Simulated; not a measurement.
# Be2B2S5: from a guess to a relaxed structure, part 3 of 3

Where does this trial cell of Be2B2S5 go when cell and atoms are let free?

DFT PBE, scalar-relativistic, plane waves, PAW.

### 5 Relaxation on the finer mesh

The end of the coarse run is made exact in the group found at a tolerance of 0.06 Å and reduced to its primitive cell.

input.yaml

```yaml
crystal:
  lattice:
    - [4.3105947911, 0.0, 0.0]
    - [0.0, 4.3105947911, 0.0]
    - [0.0, 0.0, 7.3659394639]
  atoms:
    - { symbol: Be, position: [0.5, 0.5, 0.2295174642] }
    - { symbol: Be, position: [0.5, 0.5, 0.7704825358] }
    - { symbol: B, position: [0.0, 0.0, 0.0] }
    - { symbol: B, position: [0.0, 0.0, 0.5] }
    - { symbol: S, position: [0.5, 0.0, 0.1515728798] }
    - { symbol: S, position: [0.5, 0.0, 0.8484271202] }
    - { symbol: S, position: [0.5, 0.5, 0.5] }
    - { symbol: S, position: [0.0, 0.5, 0.1515728798] }
    - { symbol: S, position: [0.0, 0.5, 0.8484271202] }
basis:
  ecutwfc: 420
kpoints:
  mp_grid: { grid: [10, 10, 6] }
hamiltonian:
  xc: pbe
scf:
  occupations: { method: gaussian, width: 0.1 }
output:
  forces: true
  stress: true
  eigenvalues: true
relax:
  adjacent_minimum: "off"
  f_tol: 0.01
  max_steps: 80
  cell: { stress_tol: 0.05 }
```

Command:

```bash
$ dft run input.yaml --threads 1 --pin off --max-ram 2048MiB --backend cpu --events-out ev --progress --plain --runs-dir out
```

What it wrote:

```text
Warning: RAYON_NUM_THREADS=1 ignored (pool sized by the plan → 1); use --threads N
Engine: dft, aarch64-unknown-linux-gnu
Pseudopotentials: kind: paw
Pseudopotential: Be, paw, valence charge 2, recommended cutoff 420 eV (normal), Be.paw
Pseudopotential: B, paw, valence charge 3, recommended cutoff 420 eV (normal), B.paw
Pseudopotential: S, paw, valence charge 6, recommended cutoff 420 eV (normal), S.paw
Functional definition: PBE
  parameter kappa = 0.804
  parameter beta = 0.06672455060314922
  exchange = pbe_x(kappa = kappa, mu = beta*pi^2/3)
  correlation = pbe_c(beta = beta)
Crystal: 9 atoms, lattice volume = 136.868 Å³
Basis set: ecut = 420 eV, 2657 PW (Γ), exchange–correlation on 60×60×100 points (8 copies of the dense FFT grid, shifted against one another)
Bands: 29, of which v1, the nominal top of the filled ones, is band 20 counted from 1 (19 counted from 0)
Symmetry: 16 space group operations
Space group: P4/mmm (ITA 123), of the structure as read, at distance tolerance 5.2e-5 Å
k-points: 84 of 600
Non-local potential: Be, projectors of the file, l = 0: 2, l = 1: 2, l = 2: 1
Non-local potential: B, projectors of the file, l = 0: 2, l = 1: 2, l = 2: 1
Non-local potential: S, projectors of the file, l = 0: 2, l = 1: 2, l = 2: 2
PAW form: soft (Blöchl's): semilocal exchange-correlation on the pseudo side does not see the compensation charge
PAW one-centre angular grid: Be, 110 points (default); XC on 64 Gauss nodes
PAW one-centre angular grid: B, 110 points (default); XC on 64 Gauss nodes
PAW one-centre angular grid: S, 110 points (default); XC on 64 Gauss nodes
Initial density: superposition of atomic densities (neutral atoms: chi_scale 0, normalization atom), corrected by the library's trained network
Initial wavefunctions: pseudopotential atomic-orbital guess
Functional: x = pbe(κ = 0.804, μ = 0.2195149727645171), c = pbe(β = 0.06672455060314922)
SCF iter   1: F=—  HF=-5000.220478 eV  |F-HF|=—  |Δ(HF+E_count)|=         —  Δρ=5.61e-3  dr2=5.93e-2  ethr=1.77e-3  ⟨swp⟩=8.5  Hψ=13365  notcnv=0
preconditioner: auto → Kerker (q_TF=auto, 2.223 Å⁻¹)  [metal: Δε(μ)=0.002 eV  Ē_g=8.784 eV  σ=0.100 eV  W_gap=0.01  n_scr=20 (ndim 8)  ℏωp=20.1 eV  f_vac=0.000  D(μ)=5.63/eV (n_scr^D=46)]
SCF iter   2: F=—  HF=-5000.213157 eV  |F-HF|=—  |Δ(HF+E_count)|=   7.32e-3  Δρ=3.01e-3  dr2=1.72e-2  ethr=1.48e-4  ⟨swp⟩=1.0  Hψ=3108  notcnv=0
SCF iter   3: F=—  HF=-5000.210105 eV  |F-HF|=—  |Δ(HF+E_count)|=   3.05e-3  Δρ=5.14e-4  dr2=8.40e-4  ethr=4.30e-5  ⟨swp⟩=2.5  Hψ=3409  notcnv=0
SCF iter   4: F=—  HF=-5000.209989 eV  |F-HF|=—  |Δ(HF+E_count)|=   1.16e-4  Δρ=1.73e-4  dr2=1.60e-4  ethr=2.10e-6  ⟨swp⟩=2.1  Hψ=3059  notcnv=0
SCF iter   5: F=—  HF=-5000.209972 eV  |F-HF|=—  |Δ(HF+E_count)|=   1.71e-5  Δρ=5.94e-5  dr2=2.04e-5  ethr=4.00e-7  ⟨swp⟩=2.6  Hψ=3062  notcnv=0
SCF iter   6: F=—  HF=-5000.210113 eV  |F-HF|=—  |Δ(HF+E_count)|=   1.41e-4  Δρ=1.76e-5  dr2=1.68e-6  ethr=5.11e-8  ⟨swp⟩=1.5  Hψ=2800  notcnv=0
SCF iter   7: F=-5000.210113 eV  HF=-5000.210113 eV  |F-HF|=4.41e-9  |Δ(HF+E_count)|=   2.11e-8  Δρ=3.61e-6  dr2=3.75e-8  ethr=2.50e-10  ⟨swp⟩=7.1  Hψ=12527  notcnv=0
SCF 1 converged in 7 iterations: F = -5000.210113 eV  dr2 = 3.75e-8
relax step   1: F+E_penalty+E_count = -5000.21011306 eV  Δ(F+E_penalty+E_count) = +0.000e0 eV  max|allowed force component| = 6.353e-2 eV/Å  Δτ_max = 0.0000 Å  P = +0.149 GPa  Ω = 136.868 Å³  (7 SCF iters, dr2 threshold 1.00e-7 eV, accepted)
Crystal: 9 atoms, lattice volume = 136.987 Å³
Initial density: handed on by an earlier stage of this run
Initial wavefunctions: those handed on with the density
iter 1 solved again at ethr=3.49e-6 eV; its pass at ethr=3.10e-3 eV (dr2=1.40e-3 eV) is discarded
SCF iter   1: F=—  HF=-5000.211910 eV  |F-HF|=—  |Δ(HF+E_count)|=         —  Δρ=6.21e-4  dr2=1.36e-3  ethr=3.49e-6  ⟨swp⟩=2.5  Hψ=12070  notcnv=0
preconditioner: auto → Kerker (q_TF=auto, 2.222 Å⁻¹)  [metal: Δε(μ)=0.002 eV  Ē_g=8.802 eV  σ=0.100 eV  W_gap=0.01  n_scr=20 (ndim 8)  ℏωp=20.1 eV  f_vac=0.000  D(μ)=5.70/eV (n_scr^D=46)]
SCF iter   2: F=—  HF=-5000.211762 eV  |F-HF|=—  |Δ(HF+E_count)|=   1.48e-4  Δρ=2.55e-4  dr2=1.67e-4  ethr=3.41e-6  ⟨swp⟩=1.0  Hψ=2440  notcnv=0
SCF iter   3: F=—  HF=-5000.211875 eV  |F-HF|=—  |Δ(HF+E_count)|=   1.13e-4  Δρ=1.02e-4  dr2=4.29e-5  ethr=4.18e-7  ⟨swp⟩=1.1  Hψ=2441  notcnv=0
SCF iter   4: F=—  HF=-5000.211868 eV  |F-HF|=—  |Δ(HF+E_count)|=   7.04e-6  Δρ=3.85e-5  dr2=5.06e-6  ethr=1.07e-7  ⟨swp⟩=1.8  Hψ=3039  notcnv=0
SCF iter   5: F=-5000.211867 eV  HF=-5000.211867 eV  |F-HF|=2.37e-7  |Δ(HF+E_count)|=   6.40e-7  Δρ=1.90e-5  dr2=7.82e-7  ethr=2.25e-9  ⟨swp⟩=5.1  Hψ=10099  notcnv=0
SCF 2 converged in 5 iterations: F = -5000.211867 eV  dr2 = 7.82e-7
relax step   2: F+E_penalty+E_count = -5000.21186703 eV  Δ(F+E_penalty+E_count) = -1.754e-3 eV  max|allowed force component| = 9.180e-2 eV/Å  Δτ_max = 0.0042 Å  P = +0.093 GPa  Ω = 136.987 Å³  energy of the carried Pulay correction = -1.991e-5 eV  (5 SCF iters, dr2 threshold 9.00e-7 eV, accepted)
Crystal: 9 atoms, lattice volume = 136.989 Å³
iter 1 solved again at ethr=5.20e-6 eV; its pass at ethr=3.10e-3 eV (dr2=2.08e-3 eV) is discarded
SCF iter   1: F=—  HF=-5000.214861 eV  |F-HF|=—  |Δ(HF+E_count)|=         —  Δρ=7.65e-4  dr2=2.04e-3  ethr=5.20e-6  ⟨swp⟩=2.5  Hψ=12048  notcnv=0
preconditioner: auto → Kerker (q_TF=auto, 2.222 Å⁻¹)  [metal: Δε(μ)=0.012 eV  Ē_g=8.799 eV  σ=0.100 eV  W_gap=0.07  n_scr=20 (ndim 8)  ℏωp=20.1 eV  f_vac=0.000  D(μ)=5.30/eV (n_scr^D=38)]
SCF iter   2: F=—  HF=-5000.214627 eV  |F-HF|=—  |Δ(HF+E_count)|=   2.35e-4  Δρ=3.19e-4  dr2=2.75e-4  ethr=5.10e-6  ⟨swp⟩=1.1  Hψ=2442  notcnv=0
SCF iter   3: F=—  HF=-5000.214728 eV  |F-HF|=—  |Δ(HF+E_count)|=   1.01e-4  Δρ=1.23e-4  dr2=6.42e-5  ethr=6.87e-7  ⟨swp⟩=1.1  Hψ=2442  notcnv=0
SCF iter   4: F=—  HF=-5000.214717 eV  |F-HF|=—  |Δ(HF+E_count)|=   1.10e-5  Δρ=4.81e-5  dr2=7.76e-6  ethr=1.61e-7  ⟨swp⟩=2.0  Hψ=3130  notcnv=0
SCF iter   5: F=—  HF=-5000.214716 eV  |F-HF|=—  |Δ(HF+E_count)|=   9.23e-7  Δρ=2.24e-5  dr2=1.06e-6  ethr=1.94e-8  ⟨swp⟩=2.3  Hψ=3631  notcnv=0
SCF iter   6: F=-5000.214716 eV  HF=-5000.214716 eV  |F-HF|=1.09e-7  |Δ(HF+E_count)|=   2.68e-8  Δρ=7.89e-6  dr2=1.88e-7  ethr=2.25e-9  ⟨swp⟩=5.0  Hψ=9142  notcnv=0
SCF 3 converged in 6 iterations: F = -5000.214716 eV  dr2 = 1.88e-7
relax step   3: F+E_penalty+E_count = -5000.21471589 eV  Δ(F+E_penalty+E_count) = -2.849e-3 eV  max|allowed force component| = 1.248e-1 eV/Å  Δτ_max = 0.0052 Å  P = +0.084 GPa  Ω = 136.989 Å³  energy of the carried Pulay correction = -2.028e-5 eV  (6 SCF iters, dr2 threshold 9.00e-7 eV, accepted)
[... from here on, the SCF cycles and remarks between the steps are left out ...]
relax step   4: F+E_penalty+E_count = -5000.21956965 eV  Δ(F+E_penalty+E_count) = -4.854e-3 eV  max|allowed force component| = 1.613e-1 eV/Å  Δτ_max = 0.0068 Å  P = +0.103 GPa  Ω = 136.932 Å³  energy of the carried Pulay correction = -1.067e-5 eV  (6 SCF iters, dr2 threshold 9.00e-7 eV, accepted)
relax step   5: F+E_penalty+E_count = -5000.22686392 eV  Δ(F+E_penalty+E_count) = -7.294e-3 eV  max|allowed force component| = 1.842e-1 eV/Å  Δτ_max = 0.0084 Å  P = +0.140 GPa  Ω = 136.844 Å³  energy of the carried Pulay correction = +3.999e-6 eV  (5 SCF iters, dr2 threshold 9.00e-7 eV, accepted)
relax step   6: F+E_penalty+E_count = -5000.23427208 eV  Δ(F+E_penalty+E_count) = -7.408e-3 eV  max|allowed force component| = 1.618e-1 eV/Å  Δτ_max = 0.0086 Å  P = +0.177 GPa  Ω = 136.760 Å³  energy of the carried Pulay correction = +1.816e-5 eV  (5 SCF iters, dr2 threshold 9.00e-7 eV, accepted)
relax step   7: F+E_penalty+E_count = -5000.23583464 eV  Δ(F+E_penalty+E_count) = -1.563e-3 eV  max|allowed force component| = 1.309e-1 eV/Å  Δτ_max = 0.0195 Å  P = -0.222 GPa  Ω = 136.976 Å³  energy of the carried Pulay correction = -1.805e-5 eV  (6 SCF iters, dr2 threshold 9.00e-7 eV, accepted)
relax step   8: F+E_penalty+E_count = -5000.24119319 eV  Δ(F+E_penalty+E_count) = -5.359e-3 eV  max|allowed force component| = 1.275e-2 eV/Å  Δτ_max = 0.0098 Å  P = +0.018 GPa  Ω = 136.741 Å³  energy of the carried Pulay correction = +2.132e-5 eV  (6 SCF iters, dr2 threshold 9.00e-7 eV, accepted)
relax step   9: F+E_penalty+E_count = -5000.24104537 eV  Δ(F+E_penalty+E_count) = +1.478e-4 eV  max|allowed force component| = 8.768e-3 eV/Å  Δτ_max = 0.0024 Å  P = -0.134 GPa  Ω = 137.083 Å³  energy of the carried Pulay correction = -3.599e-5 eV  (6 SCF iters, dr2 threshold 3.11e-8 eV, rejected (line search))
relax step  10: F+E_penalty+E_count = -5000.24132736 eV  Δ(F+E_penalty+E_count) = -1.342e-4 eV  max|allowed force component| = 2.007e-3 eV/Å  Δτ_max = 0.0017 Å  P = +0.008 GPa  Ω = 136.775 Å³  energy of the carried Pulay correction = +1.562e-5 eV  (8 SCF iters, accepted)
Basis set: ecut = 420 eV, 2649 PW (Γ), exchange–correlation on 60×60×108 points (8 copies of the dense FFT grid, shifted against one another)
Initial wavefunctions: pseudopotential atomic-orbital guess (no wavefunctions were taken with the density)
iter 1 solved again at ethr=4.33e-7 eV; its pass at ethr=3.10e-3 eV (dr2=1.73e-4 eV) is discarded
SCF iter   1: F=—  HF=-5000.241012 eV  |F-HF|=—  |Δ(HF+E_count)|=         —  Δρ=2.31e-5  dr2=8.02e-8  ethr=4.33e-7  ⟨swp⟩=3.0  Hψ=19433  notcnv=0
eigensolver tolerance schedule: the retry pair's looser diagonalisation over-reported the residual by 2158.62 of it (diagonalisation noise at 0.43 of the residual, at the tolerance the schedule requests for it); recorded, not acted on — ethr = c·dr2/N_el stays at c = 1.0e-1
preconditioner: auto → Kerker (q_TF=auto, 2.223 Å⁻¹)  [metal: Δε(μ)=0.011 eV  Ē_g=8.739 eV  σ=0.100 eV  W_gap=0.06  n_scr=20 (ndim 8)  ℏωp=20.1 eV  f_vac=0.000  D(μ)=2.82/eV (n_scr^D=16)]
SCF iter   2: F=—  HF=-5000.241456 eV  |F-HF|=—  |Δ(HF+E_count)|=   4.44e-4  Δρ=1.26e-5  dr2=2.18e-8  ethr=2.00e-10  ⟨swp⟩=2.3  Hψ=4198  notcnv=0
SCF iter   3: F=—  HF=-5000.241456 eV  |F-HF|=—  |Δ(HF+E_count)|=   3.61e-7  Δρ=1.66e-6  dr2=5.93e-10  ethr=5.46e-11  ⟨swp⟩=2.0  Hψ=4116  notcnv=0
SCF iter   4: F=-5000.241456 eV  HF=-5000.241456 eV  |F-HF|=3.64e-11  |Δ(HF+E_count)|=   5.19e-9  Δρ=3.69e-7  dr2=7.89e-11  ethr=1.00e-12  ⟨swp⟩=4.9  Hψ=8988  notcnv=0
SCF 11 converged in 4 iterations: F = -5000.241456 eV  dr2 = 7.89e-11
relax step  11: F+E_penalty+E_count = -5000.24145622 eV  Δ(F+E_penalty+E_count) = -1.289e-4 eV  max|allowed force component| = 1.951e-3 eV/Å  Δτ_max = 0.0000 Å  P = +0.009 GPa  Ω = 136.775 Å³  stress off target by 1.78e-2 GPa  SCF on the basis re-selected at this cell (its energy is not comparable with the rows above)  (4 SCF iters)
basis re-selected at this cell: Δ(F+E_penalty+E_count) = -1.289e-4 eV, ΔP = +0.001 GPa vs the last step (what re-selecting the basis moved, of the pressure what is left beyond the Pulay correction that the steps carried, after the strain that the cell walked since its last selection, with what the two solves' SCF thresholds leave and, on support functions, any second-order correction that the steps lacked; it is no measure of the basis error at this ecutwfc). The dense FFT grid was sized anew with the basis: this SCF ran on 30×30×54 points, the steps before it on 30×30×50, so part of this shift can come from that change (see relax.cell in the input reference). This SCF's stress stands 1.78e-2 GPa from its target on what of the cell is left free (relax.cell.stress_tol is 5.00e-2 GPa) and its largest allowed force component is 1.95e-3 eV/Å (relax.f_tol is 1.00e-2 eV/Å): within both
SCF converged after 4 iterations
Free energy (F): -5000.241456 eV
Harris-Foulkes:  -5000.241456 eV  (|F-HF|=3.64e-11)
Internal energy: -5000.227368 eV  (E = F + TS)
E sigma→0 (E₀):  -5000.234412 eV
Entropy (-TS):   -0.014088 eV (-1.565 meV/atom)
Fermi energy:    6.690237 eV
--- Per-component energies (eV) ---
  E_band       = 10.137283
  E_kinetic    = 641.298814
  E_local      = -719.642023  (includes V_loc(G=0)·N_el)
  E_nonlocal   = 183.817197
  E_hartree    = 239.409225
  E_xc         = -579.281196
  E_vxc        = -542.149333  (∫ρ·V_xc dr)
  E_paw        = -3276.497165  (= ΣΔE_a)
  E_vpaw       = -32.005909  (= ΣTr[D̂ρ^β])
  E_aug_tail   = 0.000006  (compensation charges beyond the density's cutoff)
  E_ewald      = -1489.332225
  E_smearing   = -0.014088  (= −TS)
  E_closure    = -0.000000  (closes the sum)
  Σ components = -5000.241456   (vs F -5000.241456, Δ=0.00e0)
--- Forces (eV/Å), atoms counted from 1 ---
  atom   1  Be     0.00000000     0.00000000    -0.00195135
  atom   2  Be     0.00000000     0.00000000     0.00195135
  atom   3  B      0.00000000    -0.00000000     0.00000000
  atom   4  B     -0.00000000    -0.00000000     0.00000000
  atom   5  S      0.00000000     0.00000000     0.00020371
  atom   6  S      0.00000000     0.00000000    -0.00020371
  atom   7  S     -0.00000000     0.00000000     0.00000000
  atom   8  S      0.00000000     0.00000000     0.00020371
  atom   9  S      0.00000000     0.00000000    -0.00020371
  max |Σ_I F_I| component: 2.17e-19 eV/Å
--- Stress (GPa, compression-positive) ---
        0.017808       0.000000       0.000000
        0.000000       0.017808       0.000000
        0.000000       0.000000      -0.009609
  P = ⅓ Tr σ = 0.0087 GPa (0.087 kbar)
--- Band table (eV; the first three rows and the last of 84) ---
  k-point 0: bands = ["-9.9349", "-7.2208", "-6.9195", "-6.1780", "-4.2218", "-0.4749", "-0.4749", "-0.1556", "1.5189", "1.7099", "1.7099", "2.1102", "2.4154", "3.4683", "3.4683", "3.7267", "4.6917", "4.6917", "6.2471", "6.2471", "6.3461", "6.6891", "7.9731", "8.1974", "9.3226", "9.3226", "9.6453", "10.4806", "10.4806"]
  k-point 1: bands = ["-9.9283", "-7.3108", "-6.9190", "-6.0525", "-4.2240", "-0.4651", "-0.4651", "-0.4241", "1.6520", "1.6520", "1.7365", "2.2337", "2.4313", "3.5415", "3.5415", "3.6786", "4.7057", "4.7057", "6.2351", "6.2407", "6.2407", "6.8200", "7.9847", "8.1105", "9.3643", "9.3643", "9.4441", "10.2300", "10.2300"]
  k-point 2: bands = ["-9.9147", "-7.4546", "-6.9180", "-5.8330", "-4.2282", "-0.8334", "-0.4446", "-0.4446", "1.5457", "1.5457", "1.9107", "2.4636", "2.6276", "3.6162", "3.6775", "3.6775", "4.7355", "4.7355", "5.8917", "6.2334", "6.2334", "7.2726", "7.9476", "7.9875", "8.9331", "9.4533", "9.4533", "9.8021", "9.8021"]
  k-point 83: bands = ["-8.3846", "-8.3846", "-5.9250", "-5.7566", "-5.7566", "-2.9656", "-1.7898", "0.3294", "0.3468", "0.9926", "0.9926", "2.1126", "2.4142", "3.0421", "3.0421", "5.6295", "5.8358", "6.2485", "6.9737", "7.6775", "7.9830", "7.9830", "9.1443", "9.1443", "9.4574", "9.8771", "9.8771", "11.3103", "11.6478"]
--- Relaxed structure (10 steps of the walk, 9 accepted, 1 SCFs on fresh bases) ---
  F+E_penalty+E_count = -5000.24145622 eV   max|allowed force component| = 1.951e-3 eV/Å   (the final SCF, on the basis selected at the relaxed cell)
  cell:  # Å, volume = 136.7751 Å³
    - [4.252328851446307, 2.617762261163256e-34, 0.0]
    - [2.0136632778178894e-35, 4.252328851446307, 0.0]
    - [0.0, 0.0, 7.564030840527454]
  atoms:
    - { symbol: Be, position: [0.49999999999999994, 0.49999999999999994, 0.2349602603220224] }
    - { symbol: Be, position: [0.49999999999999994, 0.49999999999999994, 0.7650397396779776] }
    - { symbol: B, position: [1.5610495609408265e-36, -3.3451062020160578e-37, 3.2709176784399533e-21] }
    - { symbol: B, position: [2.0562707182392916e-35, -2.6688129916084643e-36, 0.49999999999999994] }
    - { symbol: S, position: [0.49999999999999994, -5.635776753396958e-38, 0.1528648898853307] }
    - { symbol: S, position: [0.49999999999999994, -2.1997709263257816e-37, 0.8471351101146692] }
    - { symbol: S, position: [0.49999999999999994, 0.49999999999999994, 0.49999999999999994] }
    - { symbol: S, position: [-9.979566836014574e-36, 0.49999999999999994, 0.1528648898853307] }
    - { symbol: S, position: [-8.58334859517309e-36, 0.49999999999999994, 0.8471351101146692] }
```

It took 6 min on 1 thread of Arm Neoverse N1, shared host; peak memory 0.54 GiB.

Relaxation path:

| step | energy from step 1 (eV/cell) | largest force component (eV/Å) | pressure (GPa) | volume (Å³) |
| --- | --- | --- | --- | --- |
| 1 | 0.0000 | 0.0635 | 0.15 | 136.87 |
| 2 | -0.0018 | 0.0918 | 0.09 | 136.99 |
| 3 | -0.0046 | 0.1248 | 0.08 | 136.99 |
| 4 | -0.0095 | 0.1613 | 0.10 | 136.93 |
| 5 | -0.0168 | 0.1842 | 0.14 | 136.84 |
| 6 | -0.0242 | 0.1618 | 0.18 | 136.76 |
| 7 | -0.0257 | 0.1309 | -0.22 | 136.98 |
| 8 | -0.0311 | 0.0128 | 0.02 | 136.74 |
| 9 | -0.0309 | 0.0088 | -0.13 | 137.08 |
| 10 | -0.0312 | 0.0020 | 0.01 | 136.78 |
| 11 | -0.0313 | 0.0020 | 0.01 | 136.78 |

Step 1 is the start. Step 11 repeats the geometry before it on a plane-wave basis chosen anew for that cell, so its energy need not be comparable with the rows above. Step 9 was tried and not accepted.

|  | before | after | change |
| --- | --- | --- | --- |
| a (Å) | 4.311 | 4.252 | -1.4 % |
| b (Å) | 4.311 | 4.252 | -1.4 % |
| c (Å) | 7.366 | 7.564 | +2.7 % |
| volume (Å³/atom) | 15.21 | 15.20 | -0.1 % |
| shortest distance (Å) | 1.992 | 2.005 | +0.6 % |
| space group (0.01 Å) | P4/mmm | P4/mmm | same |

Forces and stress were held to the start's 16 operations: a distortion of lower symmetry was not tested.

### 6 Outcome

This closing draws on all 3 parts. Changes of volume or cell count from the first structure of part 1.

| quantity | value |
| --- | --- |
| symmetry at the end (tolerance 0.05 Å) | space group P4/mmm (No. 123) |
| conventional cell | a = 4.252 Å, b = 4.252 Å, c = 7.564 Å, α = 90.00°, β = 90.00°, γ = 90.00° |
| volume | 15.20 Å³/atom |
| energy over the elements | +0.82 eV/atom |
| gap on the mesh | none (metal) |

**Reading.** The space group P4/mmm (No. 123) is kept, and the volume per atom grows by 6.6 % from the first guess. The formation energy is positive, so the separate elements lie lower. No finished test with a distortion of lower symmetry is shown, so the end may be a saddle point. Spin polarisation is off in the runs that give these values; a magnetic solution could lie lower.
